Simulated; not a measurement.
# AsPH₄ (triplet): correlated methods under varied settings

Aim: run AsPH₄ (triplet) at one geometry under a spread of methods and options, and see what each costs and gives.

Program: an electronic-structure code, Gaussian basis. Level of theory: the settings change from run to run. These are calculated values, not measurements.

17 further runs of the same task are left out: 2 for a known fault of the program, 5 that didn't finish, 10 set aside as unsound or not needed.

### 1 The geometry

The geometry is a PBE0/def2-TZVP stationary point (not a proven minimum) of the parent state, kept for this charge and spin. No spin-orbit coupling is included. The filled d shell of As may be among the frozen orbitals whatever the setting's name suggests; the logs give the count.

6 atoms, charge 0, spin multiplicity 3.

Atoms are counted from 1 here; the program's logs count them from 0.

Bond lengths: P1–As2 2.345 Å, P1–H3 1.422 Å, P1–H4 1.422 Å, As2–H5 1.525 Å, As2–H6 1.525 Å. Angles: As2–P1–H3 93.1°, As2–P1–H4 93.1°, H3–P1–H4 91.9°, P1–As2–H5 92.4°, P1–As2–H6 92.4°, H5–As2–H6 91.1°.

As a file:

```xyz
6
charge 0, multiplicity 3
P     0.1361    0.0000    1.6351
As   -0.0605    0.0000   -0.7013
H    -0.8393    1.0226    1.7949
H    -0.8393   -1.0226    1.7949
H     0.9960    1.0885   -0.8549
H     0.9960   -1.0885   -0.8549
```

### 2 HF/def2-SVP

in.yaml

```yaml
crystal:
  periodic: [false, false, false]
  atoms:
    - {symbol: P, position_ang: [0.136118, 0.000001, 1.635095]}
    - {symbol: As, position_ang: [-0.060491, 0.000000, -0.701266]}
    - {symbol: H, position_ang: [-0.839260, 1.022573, 1.794904]}
    - {symbol: H, position_ang: [-0.839263, -1.022569, 1.794905]}
    - {symbol: H, position_ang: [0.996020, 1.088521, -0.854924]}
    - {symbol: H, position_ang: [0.996017, -1.088524, -0.854923]}
basis:
  gaussian: {orbitals: def2-SVP}
magnetization: {spin_polarized: false, initial_magnetization: 2}
hamiltonian: {xc: hf}
accuracy: high
output: {forces: true, orbitals: {seedname: orbitals}}
```

Launch:

```bash
$ dft run in.yaml --threads 1 --pin off --events-out ev --progress --plain --max-ram 2393MiB
```

Output:

```text
Functional definition: HF
  name "HF"
  cite "Fock, Z. Phys. 61, 126 (1930) doi:10.1007/BF01340294"
  parent pbe
  exchange = exact_x
  correlation = 0
1437 factors; integrals over basis functions are off by at most 4.3e-9 eV
mean field evaluation 1: about -70114.5989 eV, gradient 1.1e1 eV
mean field evaluation 2: about -70114.6619 eV, gradient 1.1e1 eV
mean field evaluation 4: about -70115.8117 eV, gradient 1.5e0 eV
mean field evaluation 8: about -70115.8463 eV, gradient 2.2e-1 eV
mean field evaluation 16: about -70115.8477 eV, gradient 2.3e-8 eV
mean field -70115.84766590 eV, -2576.7098754935 hartree, gradient 2.5e-8 eV, S^2 2.000000; 0 other end points of the search recorded, 0 dependent functions left out
the calculation of the forces begins
reference -70115.84766590 eV, -2576.7098754935 hartree; 27, 25 occupied and 43, 45 virtual orbitals, 1437 factors
Total energy: -70115.84766590 eV, -2576.7098754935 hartree
Atom 0 at     0.136118     0.000001     1.635095 Å, force    -0.915725     0.000004     5.281853 eV/Å
Atom 1 at    -0.060491     0.000000    -0.701266 Å, force     0.911483    -0.000004    -5.457514 eV/Å
Atom 2 at    -0.839260     1.022573     1.794904 Å, force     0.541884     0.028402     0.134139 eV/Å
Atom 3 at    -0.839263    -1.022569     1.794905 Å, force     0.541884    -0.028404     0.134139 eV/Å
Atom 4 at     0.996020     1.088521    -0.854924 Å, force    -0.539763    -0.016473    -0.046309 eV/Å
Atom 5 at     0.996017    -1.088524    -0.854923 Å, force    -0.539763     0.016475    -0.046309 eV/Å
Dipole moment:    -0.039977     0.000000     0.125463 e Å
```

Run time: 12 s. Hardware: 1 thread of Intel Xeon at 2.50GHz, shared host.

### 3 CCSD on UHF/STO-3G

Edit in.yaml of step 2 so:

```diff
@@ -10,6 +10,4 @@
 basis:
-  gaussian: {orbitals: def2-SVP}
-magnetization: {spin_polarized: false, initial_magnetization: 2}
-hamiltonian: {xc: hf}
-accuracy: high
-output: {forces: true, orbitals: {seedname: orbitals}}
+  gaussian: {orbitals: STO-3G}
+magnetization: {spin_polarized: true, initial_magnetization: 2}
+correlation: {method: ccsd, electrons: all}
```

The command is unchanged.

Output, cut to the lines that bear on the results:

```text
Functional definition: HF
  name "HF"
  cite "Fock, Z. Phys. 61, 126 (1930) doi:10.1007/BF01340294"
  parent pbe
[...]
330 factors; integrals over basis functions are off by at most 1.8e-5 eV
[...]
mean field -69343.10418374 eV, -2548.3120763082 hartree, gradient 1.8e-6 eV, S^2 2.016540; 2 other end points of the search recorded, 0 dependent functions left out
determinant -69343.10418374 eV, -2548.3120763082 hartree, with singles and doubles -69345.63575799 eV, -2548.4051099459 hartree
determinant -69340.31633116 eV, -2548.2096246155 hartree, with singles and doubles -69343.15043700 eV, -2548.3137760843 hartree
determinant -69339.64026686 eV, -2548.1847797107 hartree, with singles and doubles -69342.61485177 eV, -2548.2940936901 hartree
reference -69343.10418374 eV, -2548.3120763082 hartree; 27, 25 occupied and 4, 6 virtual orbitals, 330 factors
second order -1.67844017 eV of doubles, -0.00000000 eV of singles
cycle   1  -2.53138918 eV  change    1.9e-4 eV  update   7.0e-4
[...]
cycle   6  -2.53115098 eV  change   -5.5e-5 eV  update   2.0e-5
Total energy: -69345.63533472 eV, -2548.4050943910 hartree
```

Wall time 9.5 s (1 thread of Intel Xeon at 2.50GHz, shared host).

From the report: ⟨S²⟩ of the determinant 2.017 (pure triplet: 2.00); correlation -2.5312 eV; T1 0.006; largest double amplitude 0.06.

### 4 CCSD(T) on ROHF/cc-pVDZ

Edit in.yaml of step 3 so:

```diff
@@ -10,4 +10,6 @@
 basis:
-  gaussian: {orbitals: STO-3G}
-magnetization: {spin_polarized: true, initial_magnetization: 2}
-correlation: {method: ccsd, electrons: all}
+  gaussian: {orbitals: cc-pVDZ, point_charges: [{charge: 0.50, position_ang: [5.716, 0.103, 0.818]}]}
+magnetization: {spin_polarized: false, initial_magnetization: 2}
+correlation: {method: ccsd_t, electrons: outside_noble_gas}
+accuracy: high
+scf: {lower_state_search: full}
```

Launched as before.

Output, cut to the lines that bear on the results:

```text
Functional definition: HF
  name "HF"
  cite "Fock, Z. Phys. 61, 126 (1930) doi:10.1007/BF01340294"
  parent pbe
[...]
1464 factors; integrals over basis functions are off by at most 4.5e-9 eV
[...]
mean field -70125.62360319 eV, -2577.0691345625 hartree, gradient 3.2e-8 eV, S^2 2.000000; 7 other end points of the search recorded, 0 dependent functions left out
[...]
determinant -70125.62360319 eV, -2577.0691345625 hartree, with singles and doubles -70133.16808435 eV, -2577.3463891313 hartree
determinant -70124.44261985 eV, -2577.0257342252 hartree, with singles and doubles -70132.01324979 eV, -2577.3039497438 hartree
determinant -70124.22215988 eV, -2577.0176324708 hartree, with singles and doubles -70131.73178914 eV, -2577.2936062557 hartree
19 core orbitals not correlated: weight in the atoms' cores, before any rotation towards them, 1.000 or more for the frozen orbitals, at most 0.000 for the correlated occupied ones
reference -70125.62360319 eV, -2577.0691345625 hartree; 8, 6 occupied and 38, 40 virtual orbitals, 1464 factors
second order -6.24966954 eV of doubles, -0.07316228 eV of singles
cycle   1  -7.54444021 eV  change    4.1e-5 eV  update   1.7e-3
[...]
cycle  24  -7.54502374 eV  change  -5.8e-10 eV  update   1.6e-9
perturbative correction -0.22214812 eV, -0.0081637927 hartree
Total energy: -70133.39077505 eV, -2577.3545728633 hartree
```

It took 56 s on 1 thread of Intel Xeon at 2.50GHz, shared host; peak memory 0.3 GiB.

From the report: correlation -7.7672 eV; T1 0.024; largest double amplitude 0.05.

### 5 CCSD on UHF/cc-pVDZ

Edit in.yaml of step 4 so:

```diff
@@ -10,6 +10,7 @@
 basis:
-  gaussian: {orbitals: cc-pVDZ, point_charges: [{charge: 0.50, position_ang: [5.716, 0.103, 0.818]}]}
-magnetization: {spin_polarized: false, initial_magnetization: 2}
-correlation: {method: ccsd_t, electrons: outside_noble_gas}
+  gaussian: {orbitals: cc-pVDZ}
+magnetization: {spin_polarized: true, initial_magnetization: 2}
+correlation: {method: ccsd, electrons: valence}
 accuracy: high
-scf: {lower_state_search: full}
+scf: {lower_state_search: off}
+output: {forces: true}
```

Launched as before.

Output, cut to the lines that bear on the results:

```text
Functional definition: HF
  name "HF"
  cite "Fock, Z. Phys. 61, 126 (1930) doi:10.1007/BF01340294"
  parent pbe
[...]
1464 factors; integrals over basis functions are off by at most 4.5e-9 eV
[...]
mean field -70125.73280232 eV, -2577.0731475565 hartree, gradient 2.3e-8 eV, S^2 2.016421; 0 other end points of the search recorded, 0 dependent functions left out
14 core orbitals not correlated: weight in the atoms' cores, before any rotation towards them, 1.000 or more for the frozen orbitals, at most 0.000 for the correlated occupied ones
reference -70125.73280232 eV, -2577.0731475565 hartree; 13, 11 occupied and 38, 40 virtual orbitals, 1464 factors
second order -6.72076503 eV of doubles, -0.00000000 eV of singles
cycle   1  -7.53735670 eV  change   -8.2e-1 eV  update   7.8e-2
[...]
cycle  28  -7.90497762 eV  change    1.4e-9 eV  update   2.4e-9
[...]
Total energy: -70133.63777994 eV, -2577.3636501259 hartree
Atom 0 at     0.136118     0.000001     1.635095 Å, force    -0.450201     0.000003     4.396205 eV/Å
Atom 1 at    -0.060491     0.000000    -0.701266 Å, force     0.664733    -0.000003    -4.557552 eV/Å
Atom 2 at    -0.839260     1.022573     1.794904 Å, force     0.227837     0.226515     0.230539 eV/Å
Atom 3 at    -0.839263    -1.022569     1.794905 Å, force     0.227837    -0.226515     0.230539 eV/Å
Atom 4 at     0.996020     1.088521    -0.854924 Å, force    -0.335103     0.095489    -0.149866 eV/Å
Atom 5 at     0.996017    -1.088524    -0.854923 Å, force    -0.335103    -0.095488    -0.149865 eV/Å
Dipole moment:    -0.043816     0.000000     0.066781 e Å
Checks for a lower state left out: starts, cluster_reference, orbital_swaps, neighbouring_geometries, increment
```

Wall time 96 s (1 thread of Intel Xeon at 2.50GHz, shared host); peak memory 0.49 GiB.

From the report: ⟨S²⟩ of the determinant 2.016 (pure triplet: 2.00); correlation -7.9050 eV; T1 0.014; largest double amplitude 0.05.

### 6 BCCD on UHF/6-31G*

Edit in.yaml of step 5 so:

```diff
@@ -10,7 +10,5 @@
 basis:
-  gaussian: {orbitals: cc-pVDZ}
+  gaussian: {orbitals: "6-31G*", fitting: {mean_field: def2-universal-jkfit}}
 magnetization: {spin_polarized: true, initial_magnetization: 2}
-correlation: {method: ccsd, electrons: valence}
-accuracy: high
-scf: {lower_state_search: off}
+correlation: {method: bccd, electrons: outside_noble_gas}
 output: {forces: true}
```

Same command.

Output, cut to the lines that bear on the results:

```text
Functional definition: HF
  name "HF"
  cite "Fock, Z. Phys. 61, 126 (1930) doi:10.1007/BF01340294"
  parent pbe
[...]
466 factors; integrals over basis functions are off by at most 8.8e-2 eV
[...]
mean field -70117.94914589 eV, -2576.7871034585 hartree, gradient 5.6e-6 eV, S^2 2.016623; 6 other end points of the search recorded, 0 dependent functions left out
determinant -70117.94914589 eV, -2576.7871034585 hartree, with singles and doubles -70124.31486308 eV, -2577.0210392503 hartree
determinant -70115.96754862 eV, -2576.7142811021 hartree, with singles and doubles -70122.72607352 eV, -2576.9626523110 hartree
determinant -70115.53358171 eV, -2576.6983331122 hartree, with singles and doubles -70122.36889398 eV, -2576.9495262051 hartree
determinant -70115.17103944 eV, -2576.6850099295 hartree, with singles and doubles -70121.95005241 eV, -2576.9341340610 hartree
[...]
reference -70117.94914589 eV, -2576.7871034585 hartree; 8, 6 occupied and 35, 37 virtual orbitals, 466 factors
second order -5.21427536 eV of doubles, -0.00000000 eV of singles
cycle   1  -6.35775078 eV  change    8.0e-3 eV  update   6.6e-3
[...]
cycle  14  -6.35489977 eV  change    1.1e-7 eV  update   3.9e-7
[...]
Total energy: -70124.30404566 eV, -2577.0206417176 hartree
Atom 0 at     0.136118     0.000001     1.635095 Å, force    -0.783266     0.000003     4.015000 eV/Å
Atom 1 at    -0.060491     0.000000    -0.701266 Å, force     0.392213    -0.000002    -4.148360 eV/Å
Atom 2 at    -0.839260     1.022573     1.794904 Å, force     0.339893     0.158873     0.277628 eV/Å
Atom 3 at    -0.839263    -1.022569     1.794905 Å, force     0.339892    -0.158873     0.277628 eV/Å
Atom 4 at     0.996020     1.088521    -0.854924 Å, force    -0.144365     0.280233    -0.210948 eV/Å
Atom 5 at     0.996017    -1.088524    -0.854923 Å, force    -0.144366    -0.280232    -0.210948 eV/Å
Dipole moment:    -0.012534     0.000000     0.119918 e Å
```

It took 35 s on 1 thread of Intel Xeon at 2.50GHz, shared host.

From the report: ⟨S²⟩ of the determinant 2.017 (pure triplet: 2.00); correlation -6.3549 eV; largest double amplitude 0.05.

### 7 CCSD on ROHF/cc-pVDZ

Edit in.yaml of step 6 so:

```diff
@@ -10,5 +10,6 @@
 basis:
-  gaussian: {orbitals: "6-31G*", fitting: {mean_field: def2-universal-jkfit}}
-magnetization: {spin_polarized: true, initial_magnetization: 2}
-correlation: {method: bccd, electrons: outside_noble_gas}
+  gaussian: {orbitals: cc-pVDZ}
+magnetization: {spin_polarized: false, initial_magnetization: 2}
+correlation: {method: ccsd, electrons: valence}
+scf: {lower_state_search: light}
 output: {forces: true}
```

Launched as before.

Output, cut to the lines that bear on the results:

```text
Functional definition: HF
  name "HF"
  cite "Fock, Z. Phys. 61, 126 (1930) doi:10.1007/BF01340294"
  parent pbe
[...]
693 factors; integrals over basis functions are off by at most 1.2e-3 eV
[...]
mean field -70125.60904901 eV, -2577.0685997061 hartree, gradient 1.4e-6 eV, S^2 2.000000; 3 other end points of the search recorded, 0 dependent functions left out
[...]
determinant -70125.60904901 eV, -2577.0685997061 hartree, with singles and doubles -70133.63465892 eV, -2577.3635354305 hartree
determinant -70124.36920092 eV, -2577.0230361291 hartree, with singles and doubles -70132.41619764 eV, -2577.3187578040 hartree
determinant -70124.23894270 eV, -2577.0182492279 hartree, with singles and doubles -70132.21518512 eV, -2577.3113707305 hartree
determinant -70123.14733769 eV, -2576.9781334836 hartree, with singles and doubles -70131.78686641 eV, -2577.2956303079 hartree
[...]
reference -70125.60904901 eV, -2577.0685997061 hartree; 13, 11 occupied and 38, 40 virtual orbitals, 693 factors
second order -6.76149886 eV of doubles, -0.07527859 eV of singles
cycle   1  -8.02529737 eV  change    3.1e-4 eV  update   1.7e-3
[...]
cycle  12  -8.02590374 eV  change    3.8e-7 eV  update   8.2e-7
[...]
Total energy: -70133.63495275 eV, -2577.3635462282 hartree
Atom 0 at     0.136118     0.000001     1.635095 Å, force    -0.447339     0.000003     4.399003 eV/Å
Atom 1 at    -0.060491     0.000000    -0.701266 Å, force     0.662314    -0.000003    -4.560014 eV/Å
Atom 2 at    -0.839260     1.022573     1.794904 Å, force     0.227483     0.226360     0.229264 eV/Å
Atom 3 at    -0.839263    -1.022569     1.794905 Å, force     0.227482    -0.226360     0.229264 eV/Å
Atom 4 at     0.996020     1.088521    -0.854924 Å, force    -0.334970     0.095600    -0.148759 eV/Å
Atom 5 at     0.996017    -1.088524    -0.854923 Å, force    -0.334970    -0.095599    -0.148759 eV/Å
Dipole moment:    -0.043824     0.000000     0.066636 e Å
```

It took 58 s on 1 thread of Intel Xeon at 2.50GHz, shared host; peak memory 0.29 GiB.

From the report: correlation -8.0259 eV; T1 0.019; largest double amplitude 0.05.

### 8 All runs side by side

| level | correlated | functions | energy (eV) | time |
| --- | --- | --- | --- | --- |
| HF/def2-SVP |  | 70 | -70115.8477 | 12 s |
| CCSD on UHF/STO-3G | all | 31 | -69345.6353 | 9.5 s |
| CCSD(T) on ROHF/cc-pVDZ (beside a point charge) | outside noble gas | 65 | -70133.3908 | 56 s |
| CCSD on UHF/cc-pVDZ | valence | 65 | -70133.6378 | 96 s |
| BCCD on UHF/6-31G* | outside noble gas | 62 | -70124.3040 | 35 s |
| CCSD on ROHF/cc-pVDZ | valence | 65 | -70133.6350 | 58 s |

### 9 Results

```
quantity                      value
    runs                          6
quickest  CCSD on UHF/STO-3G, 9.5 s
 slowest  CCSD on UHF/cc-pVDZ, 96 s
```

**Reading.** Total energies in different bases, with other cores or another treatment of relativity can't be set against each other. 
